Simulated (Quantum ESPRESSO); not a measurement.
# VOs (P1) in Quantum ESPRESSO: projected density of states with PBE+D3+U

Aim: the projected density of states of VOs with PBE+D3+U.

Program: Quantum ESPRESSO 7.5. These are calculated values, not measurements. Logs are shortened: lines on timing, memory, paths and dates and some standing lists are left out, and cuts for length are marked.

### 1 Starting point

The typed cell holds 2 atoms: a = 2.763 Å, b = 2.763 Å, c = 4.258 Å, α = 90.00°, β = 90.00°, γ = 120.00°.

The cell comes from a database or a generator and needn't be the stable form of this composition.

### 2 Projected density of states, PBE+D3+U, collinear spin, ferromagnetic start

Input file pw.in:

```
&CONTROL
  calculation = 'scf'
  prefix = 'pwscf'
  outdir = './tmp'
  pseudo_dir = './pseudo'
  tprnfor = .true.
  tstress = .true.
  disk_io = 'low'
/
&SYSTEM
  ibrav = 0
  nat = 2
  ntyp = 2
  ecutwfc = 70
  nbnd = 25
  occupations = 'smearing'
  smearing = 'mv'
  degauss = 0.00367493
  nspin = 2
  starting_magnetization(1) = 0.1538
  starting_magnetization(2) = 0.0625
  vdw_corr = 'grimme-d3'
  dftd3_version = 3
/
&ELECTRONS
  conv_thr = 4d-10
  electron_maxstep = 120
  mixing_beta = 0.3
/
ATOMIC_SPECIES
V     50.9415 23_V_13_1.6_1.9_pbe_n_v1.0.upf
Os   190.2300 76_Os_16_2.7_2.7_pbe_n_v1.0.upf
CELL_PARAMETERS angstrom
   2.7634120100    0.0000000000    0.0000000000
  -1.3817060000    2.3931850000    0.0000000000
   0.0000000000    0.0000000000    4.2580210000
ATOMIC_POSITIONS crystal
V      0.5915768100    0.2876783300    0.0324892000
Os     0.0750898600    0.0456550000    0.4675108000
K_POINTS automatic
6 6 3 0 0 0
HUBBARD {ortho-atomic}
U V-3d 3.0
U Os-5d 3.0
```

Input file nscf.in:

```
&CONTROL
  calculation = 'nscf'
  prefix = 'pwscf'
  outdir = './tmp'
  pseudo_dir = './pseudo'
  disk_io = 'low'
/
&SYSTEM
  ibrav = 0
  nat = 2
  ntyp = 2
  ecutwfc = 70
  nbnd = 25
  occupations = 'tetrahedra_opt'
  nspin = 2
  starting_magnetization(1) = 0.1538
  starting_magnetization(2) = 0.0625
  vdw_corr = 'grimme-d3'
  dftd3_version = 3
/
&ELECTRONS
  conv_thr = 1d-08
  electron_maxstep = 120
  mixing_beta = 0.3
/
ATOMIC_SPECIES
V     50.9415 23_V_13_1.6_1.9_pbe_n_v1.0.upf
Os   190.2300 76_Os_16_2.7_2.7_pbe_n_v1.0.upf
CELL_PARAMETERS angstrom
   2.7634120100    0.0000000000    0.0000000000
  -1.3817060000    2.3931850000    0.0000000000
   0.0000000000    0.0000000000    4.2580210000
ATOMIC_POSITIONS crystal
V      0.5915768100    0.2876783300    0.0324892000
Os     0.0750898600    0.0456550000    0.4675108000
K_POINTS automatic
9 9 5 0 0 0
HUBBARD {ortho-atomic}
U V-3d 3.0
U Os-5d 3.0
```

Input file projwfc.in:

```
&PROJWFC
  prefix = 'pwscf'
  outdir = './tmp'
  filpdos = 'p'
  Emin = 6
  Emax = 31
  DeltaE = 0.05
/
```

Potentials or basis: SPMS 1.0 PBE.

Run with:

```console
OMP_NUM_THREADS=1 pw.x -in pw.in > pw.out
OMP_NUM_THREADS=1 pw.x -in nscf.in > nscf.out
OMP_NUM_THREADS=1 projwfc.x -in projwfc.in > projwfc.out
```

pw.out:

```text
This program is part of the open-source Quantum ESPRESSO suite
     for quantum simulation of materials; please cite
[... 6 lines left out ...]
     --------------------
     sticks:   dense  smooth     PW     G-vecs:    dense   smooth      PW
     Sum         517     517    163                15043    15043    2501

     Using Slab Decomposition

     bravais-lattice index     =            0
     lattice parameter (alat)  =       5.2221  a.u.
     unit-cell volume          =     190.0318 (a.u.)^3
     number of atoms/cell      =            2
     number of atomic types    =            2
     number of electrons       =        29.00
     number of Kohn-Sham states=           25
     kinetic-energy cutoff     =      70.0000  Ry
     charge density cutoff     =     280.0000  Ry
     scf convergence threshold =      4.0E-10
     mixing beta               =       0.3000
     number of iterations used =            8  plain     mixing
     Exchange-correlation= PBE
                           (   1   4   3   4   0   0   0)
     Hubbard projectors: ortho-atomic
     Hubbard parameters of DFT+U (Dudarev formulation) in eV:
     U(V-3d) =  3.0000
     U(Os-5d) =  3.0000

     Internal variables: lda_plus_u =T, lda_plus_u_kind = 0

     Internal variables: orbital_resolved =F, hub_pot_fix =F, apply_U = F

     celldm(1)=   5.222092  celldm(2)=   0.000000  celldm(3)=   0.000000
     celldm(4)=   0.000000  celldm(5)=   0.000000  celldm(6)=   0.000000

     crystal axes: (cart. coord. in units of alat)
               a(1) = (   1.000000   0.000000   0.000000 )
               a(2) = (  -0.500000   0.866025   0.000000 )
               a(3) = (   0.000000   0.000000   1.540856 )

     reciprocal axes: (cart. coord. in units 2 pi/alat)
               b(1) = (  1.000000  0.577350 -0.000000 )
               b(2) = (  0.000000  1.154701  0.000000 )
               b(3) = (  0.000000 -0.000000  0.648990 )

     PseudoPot. # 1 for V  read from file:
     23_V_13_1.6_1.9_pbe_n_v1.0.upf
     Pseudo is Norm-conserving + core correction, Zval = 13.0
     Generated using ONCVPSP code by D. R. Hamann
     Using radial grid of 1534 points,  6 beta functions with:
                l(1) =   0
                l(2) =   0
                l(3) =   1
                l(4) =   1
                l(5) =   2
                l(6) =   2

     PseudoPot. # 2 for Os read from file:
     76_Os_16_2.7_2.7_pbe_n_v1.0.upf
     Pseudo is Norm-conserving + core correction, Zval = 16.0
     Generated using ONCVPSP code by D. R. Hamann
     Using radial grid of 1338 points,  8 beta functions with:
                l(1) =   0
                l(2) =   0
                l(3) =   1
                l(4) =   1
                l(5) =   2
                l(6) =   2
                l(7) =   3
                l(8) =   3

     atomic species   valence    mass     pseudopotential
     V                13.00    50.94150     V ( 1.00)
     Os               16.00   190.23000     Os( 1.00)

     Starting magnetic structure
     atomic species   magnetization
     V               0.154
     Os              0.062

     No symmetry found

   Cartesian axes

     site n.     atom                  positions (alat units)
         1        V      tau(   1) = (   0.4477376   0.2491367   0.0500612  )
         2        Os     tau(   2) = (   0.0522624   0.0395384   0.7203670  )

     --------------------------------------------
     DFT-D3 Dispersion Correction (3-body terms):
     --------------------------------------------
       Reference C6 values for interpolation:

         atom   Coordination number   C6
         V          0.000          2232.20
         V          1.914           580.29
         V          2.911           538.67
         Os         0.000          1357.06
         Os         1.886           852.38
         Os         9.153           595.67

       Values used:

         atom   Coordination number  R0_AB[au]  C6      C8
         V         11.551            3.516    538.67  59684.75
         Os        11.116            3.542    595.67  79974.19

         Molecular C6 ( Ry / a.u.^6 ) =      2239.96

     number of k points=    56  Marzari-Vanderbilt smearing, width (Ry)=  0.0037
                       cart. coord. in units 2pi/alat
        k(    1) = (   0.0000000   0.0000000   0.0000000), wk =   0.0092593
        k(    2) = (   0.0000000   0.0000000   0.2163299), wk =   0.0185185
        k(    3) = (   0.0000000   0.1924501   0.0000000), wk =   0.0185185
        k(    4) = (   0.0000000   0.1924501   0.2163299), wk =   0.0185185
        k(    5) = (   0.0000000   0.3849002   0.0000000), wk =   0.0185185
        k(    6) = (   0.0000000   0.3849002   0.2163299), wk =   0.0185185
[... 48 lines left out ...]
        k(   55) = (   0.3333333   0.3849002  -0.2163299), wk =   0.0185185
        k(   56) = (  -0.3333333  -0.5773503   0.2163299), wk =   0.0185185

     Dense  grid:    15043 G-vectors     FFT dimensions: (  27,  27,  45)

     Generating pointlists ...
     new r_m :   0.3325 (alat units)  1.7362 (a.u.) for type    1
     new r_m :   0.3325 (alat units)  1.7362 (a.u.) for type    2

     Initial potential from superposition of free atoms

     starting charge      28.9987, renormalised to      29.0000

     STARTING HUBBARD OCCUPATIONS:

     =================== HUBBARD OCCUPATIONS ===================
     ------------------------ ATOM    1 ------------------------
     Tr[ns(  1)] (up, down, total) =   3.00000  0.00000  3.00000
     Atomic magnetic moment for atom   1 =   3.00000
     SPIN  1
     eigenvalues:
       0.600  0.600  0.600  0.600  0.600
     eigenvectors (columns):
       1.000  0.000  0.000  0.000  0.000
       0.000  1.000  0.000  0.000  0.000
       0.000  0.000  1.000  0.000  0.000
       0.000  0.000  0.000  1.000  0.000
       0.000  0.000  0.000  0.000  1.000
     occupation matrix ns (before diag.):
       0.600  0.000  0.000  0.000  0.000
       0.000  0.600  0.000  0.000  0.000
       0.000  0.000  0.600  0.000  0.000
       0.000  0.000  0.000  0.600  0.000
       0.000  0.000  0.000  0.000  0.600
     SPIN  2
     eigenvalues:
       0.000  0.000  0.000  0.000  0.000
     eigenvectors (columns):
[... 27 lines left out ...]
       0.000  0.000  0.000  1.000  0.000
       0.000  0.000  0.000  0.000  1.000
     SPIN  2
     eigenvalues:
       0.200  0.200  0.200  0.200  0.200
     eigenvectors (columns):
       1.000  0.000  0.000  0.000  0.000
       0.000  1.000  0.000  0.000  0.000
       0.000  0.000  1.000  0.000  0.000
       0.000  0.000  0.000  1.000  0.000
       0.000  0.000  0.000  0.000  1.000
     occupation matrix ns (before diag.):
       0.200  0.000  0.000  0.000  0.000
       0.000  0.200  0.000  0.000  0.000
       0.000  0.000  0.200  0.000  0.000
       0.000  0.000  0.000  0.200  0.000
       0.000  0.000  0.000  0.000  0.200

     Number of occupied Hubbard levels =    9.0000

     Atomic wfc used for Hubbard projectors are orthogonalized

     Starting wfcs are   20 randomized atomic wfcs +    5 random wfcs

     Self-consistent Calculation

     iteration #  1     ecut=    70.00 Ry     beta= 0.30
     Davidson diagonalization with overlap
     ethr =  1.00E-02,  avg # of iterations =  3.9

     =================== HUBBARD OCCUPATIONS ===================
     ------------------------ ATOM    1 ------------------------
     Tr[ns(  1)] (up, down, total) =   2.82670  0.93079  3.75749
     Atomic magnetic moment for atom   1 =   1.89591
     SPIN  1
     eigenvalues:
       0.509  0.554  0.561  0.575  0.628
     eigenvectors (columns):
       0.021 -0.912  0.335 -0.080  0.221
       0.369 -0.304 -0.820  0.309  0.064
      -0.898 -0.148 -0.394 -0.125  0.029
       0.211  0.105 -0.223 -0.833  0.448
      -0.112  0.206  0.104  0.434  0.863
     occupation matrix ns (before diag.):
       0.558 -0.002  0.000  0.008  0.014
      -0.002  0.555  0.016 -0.005  0.008
       0.000  0.016  0.520  0.012 -0.004
       0.008 -0.005  0.012  0.582  0.022
       0.014  0.008 -0.004  0.022  0.612
     SPIN  2
     eigenvalues:
       0.130  0.171  0.190  0.195  0.246
     eigenvectors (columns):
[... 27 lines left out ...]
       0.005 -0.008  0.000  0.782  0.013
       0.007 -0.009 -0.009  0.013  0.799
     SPIN  2
     eigenvalues:
       0.571  0.592  0.615  0.644  0.737
     eigenvectors (columns):
       0.060 -0.001  0.284  0.792  0.537
      -0.148 -0.205  0.227 -0.575  0.744
      -0.354  0.353 -0.794  0.085  0.335
       0.508 -0.700 -0.486  0.064  0.105
       0.769  0.585 -0.023 -0.175  0.186
     occupation matrix ns (before diag.):
       0.668  0.036  0.025  0.007  0.006
       0.036  0.690  0.028  0.008  0.028
       0.025  0.028  0.621  0.018  0.014
       0.007  0.008  0.018  0.594 -0.005
       0.006  0.028  0.014 -0.005  0.586

     Number of occupied Hubbard levels =   10.8976

     Threshold (ethr) on eigenvalues was too large:
     Diagonalizing with lowered threshold

     Davidson diagonalization with overlap
     ethr =  3.85E-04,  avg # of iterations =  1.2

     total energy              =    -345.55740041 Ry
     estimated scf accuracy    <       0.11497754 Ry

     total magnetization       =     2.73 Bohr mag/cell
     absolute magnetization    =     2.73 Bohr mag/cell

     iteration #  2     ecut=    70.00 Ry     beta= 0.30
     Davidson diagonalization with overlap
     ethr =  3.96E-04,  avg # of iterations =  1.8
[... 244 lines left out ...]
     total magnetization       =     2.09 Bohr mag/cell
     absolute magnetization    =     3.10 Bohr mag/cell

     iteration # 27     ecut=    70.00 Ry     beta= 0.30
     Davidson diagonalization with overlap
     ethr =  2.37E-12,  avg # of iterations =  2.0

     Magnetic moment per site  (integrated on atomic sphere of radius R)
     atom   1 (R=0.332)  charge= 10.5469  magn=  1.9163
     atom   2 (R=0.332)  charge= 11.8729  magn= -0.4035

     End of self-consistent calculation

     =================== HUBBARD OCCUPATIONS ===================
     ------------------------ ATOM    1 ------------------------
     Tr[ns(  1)] (up, down, total) =   3.21407  0.64629  3.86037
     Atomic magnetic moment for atom   1 =   2.56778
     SPIN  1
     eigenvalues:
       0.535  0.568  0.665  0.695  0.751
     eigenvectors (columns):
      -0.678  0.635  0.093  0.118 -0.338
       0.298  0.264 -0.041  0.894  0.200
      -0.534 -0.643  0.400  0.363  0.102
       0.398  0.092  0.812 -0.030 -0.415
       0.085 -0.326 -0.412  0.231 -0.814
     occupation matrix ns (before diag.):
       0.576  0.007 -0.009  0.041  0.052
       0.007  0.674  0.049 -0.026 -0.003
      -0.009  0.049  0.593  0.029 -0.019
       0.041 -0.026  0.029  0.658  0.027
       0.052 -0.003 -0.019  0.027  0.712
     SPIN  2
     eigenvalues:
       0.072  0.111  0.140  0.145  0.178
     eigenvectors (columns):
[... 27 lines left out ...]
       0.010 -0.010  0.023  0.661  0.006
       0.007  0.010 -0.013  0.006  0.674
     SPIN  2
     eigenvalues:
       0.668  0.688  0.787  0.861  0.869
     eigenvectors (columns):
       0.046 -0.197  0.959 -0.060 -0.188
      -0.047 -0.038 -0.173  0.280 -0.942
       0.086 -0.010 -0.118 -0.953 -0.265
      -0.907  0.394  0.115 -0.094 -0.019
       0.407  0.897  0.152  0.030 -0.076
     occupation matrix ns (before diag.):
       0.786  0.013  0.008  0.013  0.016
       0.013  0.865  0.001 -0.004  0.012
       0.008  0.001  0.859  0.017 -0.004
       0.013 -0.004  0.017  0.674  0.009
       0.016  0.012 -0.004  0.009  0.688

     Number of occupied Hubbard levels =   11.0155

     Number of k-points >= 100: set verbosity='high' to print the bands.

     the Fermi energy is    21.2527 ev

!    total energy              =    -345.62060016 Ry
     estimated scf accuracy    <          2.3E-10 Ry
     smearing contrib. (-TS)   =       0.00002173 Ry
     internal energy E=F+TS    =    -345.62062189 Ry

     The total energy is F=E-TS. E is the sum of the following terms:
     one-electron contribution =     -77.13557144 Ry
     hartree contribution      =      56.17974584 Ry
     xc contribution           =     -61.64458394 Ry
     ewald contribution        =    -263.35545089 Ry
     DFT-D3 Dispersion         =      -0.06527157 Ry
     Hubbard energy            =       0.40051011 Ry

     total magnetization       =     2.09 Bohr mag/cell
     absolute magnetization    =     3.10 Bohr mag/cell

     convergence has been achieved in  27 iterations

     Forces acting on atoms (cartesian axes, Ry/au):

     atom    1 type  1   force =     0.05653593    0.03553357   -0.14486327
     atom    2 type  2   force =    -0.05653593   -0.03553357    0.14486327

     Total force =     0.225585     Total SCF correction =     0.000009

     Computing stress (Cartesian axis) and pressure

          total   stress  (Ry/bohr**3)                   (kbar)     P=      223.94
   0.00167825   0.00044389  -0.00060131          246.88       65.30      -88.46
   0.00044389   0.00083501  -0.00037648           65.30      122.83      -55.38
  -0.00060131  -0.00037648   0.00205358          -88.46      -55.38      302.09

=------------------------------------------------------------------------------=
   JOB DONE.
=------------------------------------------------------------------------------=
```

Wall time 2 min (1 thread of AMD EPYC 9R45 (Zen 5), shared host); peak memory 0.44 GiB.

What came out:

| Property | Result |
| --- | --- |
| Free energy | -4702.4078 eV |
| Pressure | 22.4 GPa |
| Largest force | 4.101 eV/Å |
| Band gap on the k mesh | none (metal or under the smearing width) |
| Net moment | 2.09 μB per cell |
| Absolute moment | 3.10 μB per cell |
| Site moments | V +1.92; Os -0.40 μB |
| Valence electrons inside the program's atomic spheres | V 10.55; Os 11.87 |

Forces in eV/Å, atoms in the order of the input:
```
V    1.454  0.914 -3.725
Os  -1.454 -0.914  3.725
```

States per cell in windows of 0.5 eV (zero at the Fermi level; states under -8 eV left out):
```tsv
from (eV)	up	down	Os#2 d wfc3	V#1 d wfc3	Os#2 s wfc4	V#1 s wfc4	Os#2 p wfc2	V#1 p wfc2
-8.0	0.05	0.05	0.01	0.00	0.06	0.03	0.00	0.00
-7.5	0.07	0.05	0.01	0.00	0.07	0.03	0.00	0.00
-7.0	0.09	0.07	0.03	0.01	0.08	0.04	0.00	0.00
-6.5	0.36	0.28	0.35	0.08	0.15	0.06	0.00	0.00
-6.0	0.40	0.41	0.51	0.13	0.09	0.08	0.00	0.00
-5.5	0.78	0.53	0.85	0.27	0.04	0.12	0.00	0.01
-5.0	0.44	0.55	0.65	0.20	0.04	0.07	0.00	0.01
-4.5	0.61	0.23	0.47	0.26	0.06	0.03	0.00	0.00
-4.0	0.54	0.70	0.75	0.33	0.08	0.04	0.00	0.01
-3.5	0.53	0.62	0.75	0.29	0.05	0.03	0.00	0.00
-3.0	0.62	0.48	0.70	0.32	0.03	0.02	0.00	0.00
-2.5	0.62	0.54	0.67	0.38	0.04	0.03	0.00	0.00
-2.0	0.73	0.33	0.50	0.46	0.03	0.04	0.00	0.00
-1.5	0.69	0.27	0.42	0.43	0.02	0.04	0.00	0.00
-1.0	0.50	0.16	0.25	0.32	0.02	0.04	0.00	0.00
-0.5	0.40	0.16	0.21	0.28	0.01	0.04	0.00	0.00
0.0	0.51	0.25	0.27	0.40	0.02	0.05	0.00	0.00
0.5	0.61	0.45	0.31	0.63	0.02	0.04	0.00	0.00
1.0	0.53	0.37	0.28	0.54	0.02	0.02	0.00	0.00
1.5	0.74	0.69	0.47	0.85	0.02	0.03	0.00	0.00
2.0	0.59	0.45	0.40	0.54	0.02	0.03	0.00	0.00
2.5	0.24	0.46	0.22	0.39	0.02	0.03	0.00	0.00
3.0	0.18	0.54	0.17	0.44	0.03	0.04	0.00	0.00
3.5	0.17	0.53	0.14	0.43	0.04	0.04	0.00	0.00
4.0	0.15	1.02	0.19	0.83	0.05	0.04	0.00	0.00
4.5	0.15	0.43	0.08	0.36	0.04	0.04	0.00	0.00
5.0	0.13	0.37	0.05	0.29	0.05	0.04	0.00	0.00
5.5	0.11	0.24	0.03	0.14	0.05	0.04	0.00	0.00
6.0	0.13	0.19	0.03	0.08	0.06	0.04	0.00	0.00
6.5	0.13	0.15	0.02	0.05	0.05	0.04	0.00	0.00
7.0	0.07	0.16	0.01	0.04	0.04	0.03	0.00	0.00
7.5	0.08	0.13	0.01	0.02	0.03	0.04	0.00	0.00
```

Eigenvalues of the final occupation matrices:
```tsv
site	spin	trace	eigenvalues
V 1 3d	1	3.21	0.53 0.57 0.66 0.70 0.75
V 1 3d	2	0.65	0.07 0.11 0.14 0.14 0.18
Os 2 5d	1	3.28	0.60 0.65 0.67 0.68 0.69
Os 2 5d	2	3.87	0.67 0.69 0.79 0.86 0.87
```

Caveat: the k mesh is coarse (spacing up to 0.49 Å⁻¹), so the values aren't converged; pairwise dispersion overbinds metals, which lowers pressure and volume; the U is typed as a test and isn't derived for this compound; forces of over 1 eV/Å show positions far from the minimum, so gaps and moduli don't describe the material at rest. Spin-orbit coupling is left out, which matters for the levels of Os.
